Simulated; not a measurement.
# TiGe2: candidate structures, part 4 of 4

2 trial structures of TiGe2 are relaxed, then compared.

DFT PBE, scalar-relativistic, plane waves, PAW.

### Step 8. Relaxing cell and atoms (candidate B)

input.yaml

```yaml
crystal:
  lattice:
    - [0.0, 3.0870799131, 3.0870799131]
    - [3.0870799131, 0.0, 3.0870799131]
    - [3.0870799131, 3.0870799131, 0.0]
  atoms:
    - { symbol: Ti, position: [0.0, 0.0, 0.0] }
    - { symbol: Ge, position: [0.25, 0.25, 0.25] }
    - { symbol: Ge, position: [0.75, 0.75, 0.75] }
basis:
  ecutwfc: 420
kpoints:
  mp_grid: { grid: [14, 14, 14] }
hamiltonian:
  xc: pbe
scf:
  occupations: { method: gaussian, width: 0.1 }
output:
  forces: true
  stress: true
  eigenvalues: true
  write_density: true
  write_potential: true
  elf: true
  volumetric_format: npy
relax:
  adjacent_minimum: "off"
  f_tol: 0.01
  max_steps: 80
  cell: { stress_tol: 0.05 }
```

Run with:

```console
> dft run input.yaml --threads 1 --pin off --max-ram 2560MiB --backend cpu --events-out ev --progress --plain --runs-dir out
```

Log:

```text
Warning: RAYON_NUM_THREADS=1 ignored (pool sized by the plan → 1); use --threads N
Engine: dft, x86_64-unknown-linux-gnu
Pseudopotentials: kind: paw
Pseudopotential: Ti, paw, valence charge 12, recommended cutoff 420 eV (normal), Ti.paw
Pseudopotential: Ge, paw, valence charge 14, recommended cutoff 420 eV (normal), Ge.paw
Functional definition: PBE
  parameter kappa = 0.804
  parameter beta = 0.06672455060314922
  exchange = pbe_x(kappa = kappa, mu = beta*pi^2/3)
  correlation = pbe_c(beta = beta)
Crystal: 3 atoms, lattice volume = 58.840 Å³
Basis set: ecut = 420 eV, 1139 PW (Γ), exchange–correlation on 60×60×60 points (8 copies of the dense FFT grid, shifted against one another)
Bands: 24, of which v1, the nominal top of the filled ones, is band 20 counted from 1 (19 counted from 0)
Symmetry: 48 space group operations
Space group: Fm-3m (ITA 225), of the structure as read, at distance tolerance 3.9e-5 Å
k-points: 104 of 2744
Non-local potential: Ti, projectors of the file, l = 0: 3, l = 1: 2, l = 2: 3, l = 3: 1
Non-local potential: Ge, projectors of the file, l = 0: 2, l = 1: 2, l = 2: 3, l = 3: 1
PAW form: soft (Blöchl's): semilocal exchange-correlation on the pseudo side does not see the compensation charge
PAW one-centre angular grid: Ti, 590 points (default); XC on 64 Gauss nodes
PAW one-centre angular grid: Ge, 590 points (default); XC on 64 Gauss nodes
Initial density: superposition of atomic densities (neutral atoms: chi_scale 0, normalization atom), corrected by the library's trained network
Initial wavefunctions: pseudopotential atomic-orbital guess
Functional: x = pbe(κ = 0.804, μ = 0.2195149727645171), c = pbe(β = 0.06672455060314922)
SCF iter   1: F=—  HF=-11089.435692 eV  |F-HF|=—  |Δ(HF+E_count)|=         —  Δρ=3.19e-3  dr2=1.10e-2  ethr=1.77e-3  ⟨swp⟩=4.9  Hψ=9830  notcnv=0
preconditioner: auto → LDOS  [metal: Δε(μ)=0.018 eV  Ē_g=17.971 eV  σ=0.100 eV  W_gap=0.10  n_scr=14 (ndim 8)  ℏωp=27.4 eV  f_vac=0.026  D(μ)=4.13/eV (n_scr^D=58)  β→1.0]
SCF iter   2: F=—  HF=-11089.434721 eV  |F-HF|=—  |Δ(HF+E_count)|=   9.71e-4  Δρ=7.31e-4  dr2=3.35e-4  ethr=2.74e-5  ⟨swp⟩=1.5  Hψ=3505  notcnv=0
SCF iter   3: F=—  HF=-11089.434826 eV  |F-HF|=—  |Δ(HF+E_count)|=   1.04e-4  Δρ=1.53e-4  dr2=2.36e-5  ethr=8.37e-7  ⟨swp⟩=2.0  Hψ=2975  notcnv=0
SCF iter   4: F=—  HF=-11089.434821 eV  |F-HF|=—  |Δ(HF+E_count)|=   4.36e-6  Δρ=6.10e-5  dr2=2.86e-6  ethr=5.90e-8  ⟨swp⟩=3.0  Hψ=4369  notcnv=0
SCF iter   5: F=—  HF=-11089.434821 eV  |F-HF|=—  |Δ(HF+E_count)|=   7.21e-7  Δρ=2.13e-5  dr2=1.74e-7  ethr=7.15e-9  ⟨swp⟩=2.0  Hψ=4172  notcnv=0
SCF iter   6: F=-11089.434821 eV  HF=-11089.434821 eV  |F-HF|=5.57e-9  |Δ(HF+E_count)|=   8.77e-8  Δρ=4.46e-6  dr2=1.04e-8  ethr=2.50e-10  ⟨swp⟩=7.6  Hψ=14851  notcnv=0
SCF 1 converged in 6 iterations: F = -11089.434821 eV  dr2 = 1.04e-8
relax step   1: F+E_penalty+E_count = -11089.43482061 eV  Δ(F+E_penalty+E_count) = +0.000e0 eV  max|allowed force component| = 1.234e-17 eV/Å  Δτ_max = 0.0000 Å  P = +0.320 GPa  Ω = 58.840 Å³  (6 SCF iters, dr2 threshold 1.00e-7 eV, accepted)
Crystal: 3 atoms, lattice volume = 59.149 Å³
Initial density: handed on by an earlier stage of this run
Initial wavefunctions: those handed on with the density
iter 1 solved again at ethr=1.27e-6 eV; its pass at ethr=3.10e-3 eV (dr2=5.07e-4 eV) is discarded
SCF iter   1: F=—  HF=-11089.435045 eV  |F-HF|=—  |Δ(HF+E_count)|=         —  Δρ=6.27e-4  dr2=4.53e-4  ethr=1.27e-6  ⟨swp⟩=2.1  Hψ=10424  notcnv=0
preconditioner: auto → LDOS  [metal: Δε(μ)=0.007 eV  Ē_g=17.992 eV  σ=0.100 eV  W_gap=0.04  n_scr=14 (ndim 8)  ℏωp=27.3 eV  f_vac=0.029  D(μ)=4.11/eV (n_scr^D=58)  β→1.0]
SCF iter   2: F=—  HF=-11089.434988 eV  |F-HF|=—  |Δ(HF+E_count)|=   5.71e-5  Δρ=1.69e-4  dr2=1.83e-5  ethr=1.13e-6  ⟨swp⟩=2.0  Hψ=2806  notcnv=0
SCF iter   3: F=—  HF=-11089.434987 eV  |F-HF|=—  |Δ(HF+E_count)|=   5.17e-7  Δρ=9.89e-5  dr2=8.49e-6  ethr=4.57e-8  ⟨swp⟩=2.2  Hψ=4063  notcnv=0
SCF iter   4: F=—  HF=-11089.434985 eV  |F-HF|=—  |Δ(HF+E_count)|=   2.40e-6  Δρ=2.86e-5  dr2=3.50e-7  ethr=2.12e-8  ⟨swp⟩=2.0  Hψ=4177  notcnv=0
SCF iter   5: F=-11089.434985 eV  HF=-11089.434985 eV  |F-HF|=8.04e-10  |Δ(HF+E_count)|=   1.72e-7  Δρ=4.23e-6  dr2=1.34e-8  ethr=6.40e-10  ⟨swp⟩=8.2  Hψ=16040  notcnv=0
SCF 2 converged in 5 iterations: F = -11089.434985 eV  dr2 = 1.34e-8
relax step   2: F+E_penalty+E_count = -11089.43498471 eV  Δ(F+E_penalty+E_count) = -1.641e-4 eV  max|allowed force component| = 1.326e-16 eV/Å  Δτ_max = 0.0000 Å  P = -0.097 GPa  Ω = 59.149 Å³  energy of the carried Pulay correction = -4.966e-5 eV  (5 SCF iters, dr2 threshold 2.56e-7 eV, accepted)
Crystal: 3 atoms, lattice volume = 59.077 Å³
iter 1 solved again at ethr=6.70e-8 eV; its pass at ethr=3.10e-3 eV (dr2=2.68e-5 eV) is discarded
SCF iter   1: F=—  HF=-11089.435025 eV  |F-HF|=—  |Δ(HF+E_count)|=         —  Δρ=1.45e-4  dr2=2.42e-5  ethr=6.70e-8  ⟨swp⟩=2.2  Hψ=10430  notcnv=0
preconditioner: auto → LDOS  [metal: Δε(μ)=0.006 eV  Ē_g=17.983 eV  σ=0.100 eV  W_gap=0.03  n_scr=14 (ndim 8)  ℏωp=27.3 eV  f_vac=0.029  D(μ)=4.11/eV (n_scr^D=58)  β→1.0]
SCF iter   2: F=—  HF=-11089.435023 eV  |F-HF|=—  |Δ(HF+E_count)|=   1.04e-6  Δρ=3.84e-5  dr2=9.47e-7  ethr=6.04e-8  ⟨swp⟩=2.0  Hψ=2816  notcnv=0
SCF iter   3: F=—  HF=-11089.435018 eV  |F-HF|=—  |Δ(HF+E_count)|=   5.21e-6  Δρ=2.22e-5  dr2=4.31e-7  ethr=2.37e-9  ⟨swp⟩=2.1  Hψ=4057  notcnv=0
SCF iter   4: F=—  HF=-11089.435018 eV  |F-HF|=—  |Δ(HF+E_count)|=   1.15e-7  Δρ=6.52e-6  dr2=1.77e-8  ethr=5.83e-11  ⟨swp⟩=6.0  Hψ=15870  notcnv=0
SCF iter   5: F=-11089.435018 eV  HF=-11089.435018 eV  |F-HF|=7.28e-12  |Δ(HF+E_count)|=   1.03e-8  Δρ=1.05e-6  dr2=8.41e-10  ethr=4.41e-11  ⟨swp⟩=6.8  Hψ=13235  notcnv=0
SCF 3 converged in 5 iterations: F = -11089.435018 eV  dr2 = 8.41e-10
relax step   3: F+E_penalty+E_count = -11089.43501813 eV  Δ(F+E_penalty+E_count) = -3.342e-5 eV  max|allowed force component| = 1.187e-16 eV/Å  Δτ_max = 0.0000 Å  P = -0.001 GPa  Ω = 59.077 Å³  energy of the carried Pulay correction = -3.813e-5 eV  (5 SCF iters, dr2 threshold 2.33e-8 eV, accepted)
Initial wavefunctions: pseudopotential atomic-orbital guess (no wavefunctions were taken with the density)
iter 1 solved again at ethr=4.09e-8 eV; its pass at ethr=3.10e-3 eV (dr2=1.63e-5 eV) is discarded
SCF iter   1: F=—  HF=-11089.435060 eV  |F-HF|=—  |Δ(HF+E_count)|=         —  Δρ=3.21e-6  dr2=1.78e-9  ethr=4.09e-8  ⟨swp⟩=3.2  Hψ=15706  notcnv=0
eigensolver tolerance schedule: the retry pair's looser diagonalisation over-reported the residual by 9172.90 of it (diagonalisation noise at 0.14 of the residual, at the tolerance the schedule requests for it); recorded, not acted on — ethr = c·dr2/N_el stays at c = 1.0e-1
preconditioner: auto → LDOS  [metal: Δε(μ)=0.007 eV  Ē_g=17.985 eV  σ=0.100 eV  W_gap=0.04  n_scr=14 (ndim 8)  ℏωp=27.3 eV  f_vac=0.029  D(μ)=4.11/eV (n_scr^D=58)  β→1.0]
SCF iter   2: F=—  HF=-11089.435059 eV  |F-HF|=—  |Δ(HF+E_count)|=   9.79e-7  Δρ=2.47e-6  dr2=1.93e-9  ethr=4.46e-12  ⟨swp⟩=3.4  Hψ=6269  notcnv=0
SCF iter   3: F=—  HF=-11089.435059 eV  |F-HF|=—  |Δ(HF+E_count)|=   2.86e-9  Δρ=5.16e-7  dr2=1.61e-10  ethr=4.46e-12  ⟨swp⟩=2.0  Hψ=4177  notcnv=0
SCF iter   4: F=-11089.435059 eV  HF=-11089.435059 eV  |F-HF|=9.09e-12  |Δ(HF+E_count)|=  9.09e-11  Δρ=1.16e-7  dr2=8.13e-12  ethr=1.00e-12  ⟨swp⟩=4.0  Hψ=11602  notcnv=0
SCF 4 converged in 4 iterations: F = -11089.435059 eV  dr2 = 8.13e-12
relax step   4: F+E_penalty+E_count = -11089.43505937 eV  Δ(F+E_penalty+E_count) = -4.123e-5 eV  max|allowed force component| = 1.234e-16 eV/Å  Δτ_max = 0.0000 Å  P = -0.001 GPa  Ω = 59.077 Å³  stress off target by 1.14e-3 GPa  SCF on the basis re-selected at this cell (its energy is not comparable with the rows above)  (4 SCF iters)
basis re-selected at this cell: Δ(F+E_penalty+E_count) = -4.123e-5 eV, ΔP = -0.000 GPa vs the last step (what re-selecting the basis moved, of the pressure what is left beyond the Pulay correction that the steps carried, after the strain that the cell walked since its last selection, with what the two solves' SCF thresholds leave and, on support functions, any second-order correction that the steps lacked; it is no measure of the basis error at this ecutwfc). This SCF's stress stands 1.14e-3 GPa from its target on what of the cell is left free (relax.cell.stress_tol is 5.00e-2 GPa) and its largest allowed force component is 1.23e-16 eV/Å (relax.f_tol is 1.00e-2 eV/Å): within both
SCF converged after 4 iterations
Free energy (F): -11089.435059 eV
Harris-Foulkes:  -11089.435059 eV  (|F-HF|=9.09e-12)
Internal energy: -11089.414497 eV  (E = F + TS)
E sigma→0 (E₀):  -11089.424778 eV
Entropy (-TS):   -0.020562 eV (-6.854 meV/atom)
Fermi energy:    10.708563 eV
--- Per-component energies (eV) ---
  E_band       = -426.762999
  E_kinetic    = 494.885424
  E_local      = -5492.681670  (includes V_loc(G=0)·N_el)
  E_nonlocal   = 843.419762
  E_hartree    = 2385.547458
  E_xc         = -248.558299
  E_vxc        = -251.048111  (∫ρ·V_xc dr)
  E_paw        = -5085.088869  (= ΣΔE_a)
  E_vpaw       = -792.434156  (= ΣTr[D̂ρ^β])
  E_aug_tail   = 0.000703  (compensation charges beyond the density's cutoff)
  E_ewald      = -3986.939006
  E_smearing   = -0.020562  (= −TS)
  E_closure    = 0.000000  (closes the sum)
  Σ components = -11089.435059   (vs F -11089.435059, Δ=0.00e0)
--- Forces (eV/Å), atoms counted from 1 ---
  atom   1  Ti     0.00000000     0.00000000     0.00000000
  atom   2  Ge    -0.00000000     0.00000000     0.00000000
  atom   3  Ge     0.00000000    -0.00000000    -0.00000000
  max |Σ_I F_I| component: 1.85e-17 eV/Å
--- Stress (GPa, compression-positive) ---
       -0.001143      -0.000000       0.000000
       -0.000000      -0.001143       0.000000
        0.000000      -0.000000      -0.001143
  P = ⅓ Tr σ = -0.0011 GPa (-0.011 kbar)
--- Band table (eV; the first three rows and the last of 104) ---
  k-point 0: bands = ["-46.4463", "-22.7485", "-22.7485", "-22.7485", "-13.7610", "-13.7610", "-13.7338", "-13.7338", "-13.7338", "-13.6983", "-13.6983", "-13.6983", "-13.6515", "-13.6515", "-0.7171", "6.3961", "7.7103", "7.7103", "7.7103", "11.0141", "11.0141", "14.1032", "14.1032", "14.1032"]
  k-point 1: bands = ["-46.4463", "-22.7490", "-22.7485", "-22.7485", "-13.7597", "-13.7597", "-13.7340", "-13.7334", "-13.7334", "-13.6988", "-13.6988", "-13.6985", "-13.6529", "-13.6529", "-0.6601", "5.9835", "7.7423", "7.7423", "8.1514", "10.9508", "10.9508", "13.6285", "13.9574", "13.9574"]
  k-point 2: bands = ["-46.4462", "-22.7505", "-22.7487", "-22.7487", "-13.7556", "-13.7556", "-13.7342", "-13.7322", "-13.7322", "-13.7000", "-13.7000", "-13.6992", "-13.6570", "-13.6570", "-0.4905", "5.2741", "7.8346", "7.8346", "8.9304", "10.7923", "10.7923", "12.6939", "13.5452", "13.5452"]
  k-point 103: bands = ["-46.4456", "-22.7565", "-22.7548", "-22.7517", "-13.7396", "-13.7344", "-13.7325", "-13.7258", "-13.7167", "-13.7157", "-13.7100", "-13.7040", "-13.6809", "-13.6722", "2.2434", "2.5672", "6.1111", "6.6219", "9.3657", "9.9716", "10.6650", "11.4101", "11.9717", "13.8189"]
--- Relaxed structure (3 steps of the walk, 3 accepted, 1 SCFs on fresh bases) ---
  F+E_penalty+E_count = -11089.43505937 eV   max|allowed force component| = 1.234e-16 eV/Å   (the final SCF, on the basis selected at the relaxed cell)
  cell:  # Å, volume = 59.0774 Å³
    - [3.82152902467169e-35, 3.0912238568325017, 3.0912238568325017]
    - [3.0912238568325017, 4.076297626316472e-34, 3.0912238568325017]
    - [3.0912238568325017, 3.0912238568325017, -1.7833802115134568e-34]
  atoms:
    - { symbol: Ti, position: [1.0103328815514112e-36, 2.678820633513784e-35, 6.78801539012179e-36] }
    - { symbol: Ge, position: [0.25, 0.25, 0.25] }
    - { symbol: Ge, position: [0.7500000000000001, 0.7500000000000001, 0.7500000000000001] }
```

Wall time 41 s (1 thread of Intel Xeon Platinum 8259CL at 2.50GHz (Skylake/Cascade Lake), shared host); peak memory 0.5 GiB.

Step by step:

```
step  energy from step 1 (eV/cell)  largest force component (eV/Å)  pressure (GPa)  volume (Å³)
   1                        0.0000                          0.0000            0.32        58.84
   2                       -0.0002                          0.0000           -0.10        59.15
   3                       -0.0002                          0.0000            0.00        59.08
   4                       -0.0002                          0.0000            0.00        59.08
```

Step 1 is the start. Step 4 repeats the geometry before it on a plane-wave basis chosen anew for that cell, so its energy need not be comparable with the rows above.

Lengths and angles in the start's conventional setting:

|  | before | after | change |
| --- | --- | --- | --- |
| a (Å) | 6.174 | 6.182 | +0.1 % |
| b (Å) | 6.174 | 6.182 | +0.1 % |
| c (Å) | 6.174 | 6.182 | +0.1 % |
| volume (Å³/atom) | 19.61 | 19.69 | +0.4 % |
| shortest distance (Å) | 2.673 | 2.677 | +0.1 % |
| space group (0.01 Å) | Fm-3m | Fm-3m | same |

Forces and stress were held to the start's 48 operations: a distortion of lower symmetry was not tested.

Axes a, b and c in the maps are those of this run's conventional cell (a, b, c = 6.182, 6.182, 6.182 Å).

Density in a lattice plane of the grid's cell (edges 6.18 and 6.18 Å, at 0.250 of the third edge), which holds Ge.

Ten even steps from '0' (0.09 e/Å³) to '9' (44.91 e/Å³):
```
000000000000000000000000
000000000000000000000000
000000000000000000000000
000002420000000002420000
000016961000000016961000
000002420000000002420000
000000000000000000000000
000000000000000000000000
000000000000000000000000
000000000000000000000000
000000000000000000000000
000000000000000000000000
000000000000000000000000
000002420000000002420000
000016961000000016961000
000002420000000002420000
000000000000000000000000
000000000000000000000000
000000000000000000000000
000000000000000000000000
```
Columns run along the first of these edges and rows up along the second, over one cell in 24 and 20 even steps from the bottom left corner. Atoms in the plane (fractional): Ge at (0.25, 0.25), Ge at (0.75, 0.75), Ge at (0.25, 0.75), Ge at (0.75, 0.25).

ELF in the same plane.

Ten even steps from ' ' (0.02) to '@' (0.52):
```
::--++%%@@@@@@@@@@%%++--::--++%%@@@@@@@@@@%%++--
++**%%@@@@%%%%%%@@@@%%**++**%%@@@@%%%%%%@@@@%%**
##%%@@%%##++==++##%%@@%%##%%@@%%##++==++##%%@@%%
%%@@@@##==..  ..==##@@@@%%@@@@##==..  ..==##@@@@
@@@@%%##::      ::##%%@@@@@@%%##::      ::##%%@@
%%@@@@##==..  ..==##@@@@%%@@@@##==..  ..==##@@@@
##%%@@%%##++==++##%%@@%%##%%@@%%##++==++##%%@@%%
++**%%@@@@%%%%%%@@@@%%**++**%%@@@@%%%%%%@@@@%%**
::--++%%@@@@@@@@@@%%++--::--++%%@@@@@@@@@@%%++--
..::==**%%@@@@@@%%**==::..::==**%%@@@@@@%%**==::
::--++%%@@@@@@@@@@%%++--::--++%%@@@@@@@@@@%%++--
++**%%@@@@%%%%%%@@@@%%**++**%%@@@@%%%%%%@@@@%%**
##%%@@%%##++==++##%%@@%%##%%@@%%##++==++##%%@@%%
%%@@@@##==..  ..==##@@@@%%@@@@##==..  ..==##@@@@
@@@@%%##::      ::##%%@@@@@@%%##::      ::##%%@@
%%@@@@##==..  ..==##@@@@%%@@@@##==..  ..==##@@@@
##%%@@%%##++==++##%%@@%%##%%@@%%##++==++##%%@@%%
++**%%@@@@%%%%%%@@@@%%**++**%%@@@@%%%%%%@@@@%%**
::--++%%@@@@@@@@@@%%++--::--++%%@@@@@@@@@@%%++--
..::==**%%@@@@@@%%**==::..::==**%%@@@@@@%%**==::
```
Columns run along the first of these edges and rows up along the second, over one cell in 24 and 20 even steps from the bottom left corner. Atoms in the plane (fractional): Ge at (0.25, 0.25), Ge at (0.75, 0.75), Ge at (0.25, 0.75), Ge at (0.75, 0.25).

Both are smooth fields of the valence electrons: close to the nuclei they are not physical.

The highest ELF values outside the cores: 0.56 on the Ge–Ti line, 1.2 Å from Ge.

### Step 9. Changing settings: xc_grid 2, mp_grid.shift [0.5, 0.5, 0.5], chi_scale 0.0

input.yaml

```yaml
crystal:
  lattice:
    - [0.0, 3.0912238568, 3.0912238568]
    - [3.0912238568, 0.0, 3.0912238568]
    - [3.0912238568, 3.0912238568, 0.0]
  atoms:
    - { symbol: Ti, position: [0.0, 0.0, 0.0] }
    - { symbol: Ge, position: [0.25, 0.25, 0.25] }
    - { symbol: Ge, position: [0.75, 0.75, 0.75] }
basis:
  ecutwfc: 420
  xc_grid: 2
kpoints:
  mp_grid: { grid: [14, 14, 14], shift: [0.5, 0.5, 0.5] }
hamiltonian:
  xc: pbe
scf:
  occupations: { method: gaussian, width: 0.1 }
  initial_density: { chi_scale: 0.0 }
output:
  forces: true
  eigenvalues: true
  stress: true
```

Run with:

```console
> dft run input.yaml --threads 1 --pin off --max-ram 2560MiB --backend cpu --events-out ev --progress --plain --runs-dir out
```

Log (excerpt; [...] marks lines left out):

```text
Warning: crystal.symmetry: narrowed to the stabiliser of the k-point mesh — unitary ops 48 → 12; excluded 36 operations that carry a point of the 14×14×14 mesh (shift [0.5, 0.5, 0.5]) off the mesh (the run samples exactly the mesh kpoints.mp_grid names, as under crystal.symmetry.detect: [...]
Warning: RAYON_NUM_THREADS=1 ignored (pool sized by the plan → 1); use --threads N
[...]
Pseudopotentials: kind: paw
Pseudopotential: Ti, paw, valence charge 12, recommended cutoff 420 eV (normal), Ti.paw
Pseudopotential: Ge, paw, valence charge 14, recommended cutoff 420 eV (normal), Ge.paw
[...]
SCF converged after 8 iterations
Free energy (F): -11089.434510 eV
[...]
E sigma→0 (E₀):  -11089.423540 eV
Entropy (-TS):   -0.021939 eV (-7.313 meV/atom)
Fermi energy:    10.711584 eV
[...]
--- Forces (eV/Å), atoms counted from 1 ---
  atom   1  Ti    -0.00000000    -0.00000000     0.00000000
  atom   2  Ge     0.00324573     0.00324573     0.00324573
  atom   3  Ge    -0.00324573    -0.00324573    -0.00324573
[...]
--- Stress (GPa, compression-positive) ---
        0.076738      -0.006622      -0.006622
       -0.006622       0.076738      -0.006622
       -0.006622      -0.006622       0.076738
  P = ⅓ Tr σ = 0.0767 GPa (0.767 kbar)
--- Band table (eV; the first three rows and the last of 280) ---
[... band rows left out ...]
[...]
```

It took 27 s on 1 thread of Intel Xeon Platinum 8259CL at 2.50GHz (Skylake/Cascade Lake), shared host; peak memory 0.61 GiB.

| run | ending | energy change | pressure (GPa) | gap (eV) | force (eV/Å) | cycles | time |
| --- | --- | --- | --- | --- | --- | --- | --- |
| step 8 | converged | 0 | 0.0 | 0.00 | 0.00 | - | 41 s |
| variant | converged | +0.2 meV/atom | 0.1 | 0.00 | 0.01 | 8 | 27 s |

Changing the k-point mesh and start hardly moves the energy: +0.2 meV/atom.

### Step 10. Ranking

The summary covers parts 1 to 4.

Formation energies count from the elements, computed with the same settings in runs not shown here.

| candidate | start | space group at the end | atoms | volume (Å³/atom) | energy above the lowest (meV/atom) | gap on the mesh (eV) | formation energy (eV/atom) |
| --- | --- | --- | --- | --- | --- | --- | --- |
| A | structure reported for this formula (Fddd, No. 70) | Fddd | 6 | 16.15 | 0.0 | 0.00 | -0.424 |
| B | fluorite type (Fm-3m, No. 225) | Fm-3m | 3 | 19.69 | 491.7 | 0.00 | +0.068 |

What this shows: A (Fddd) is lowest, 492 meV/atom under B. The ranking holds among these candidates alone. With -0.42 eV/atom the lowest lies under the elements, which doesn't yet make it stable against other compounds of them.
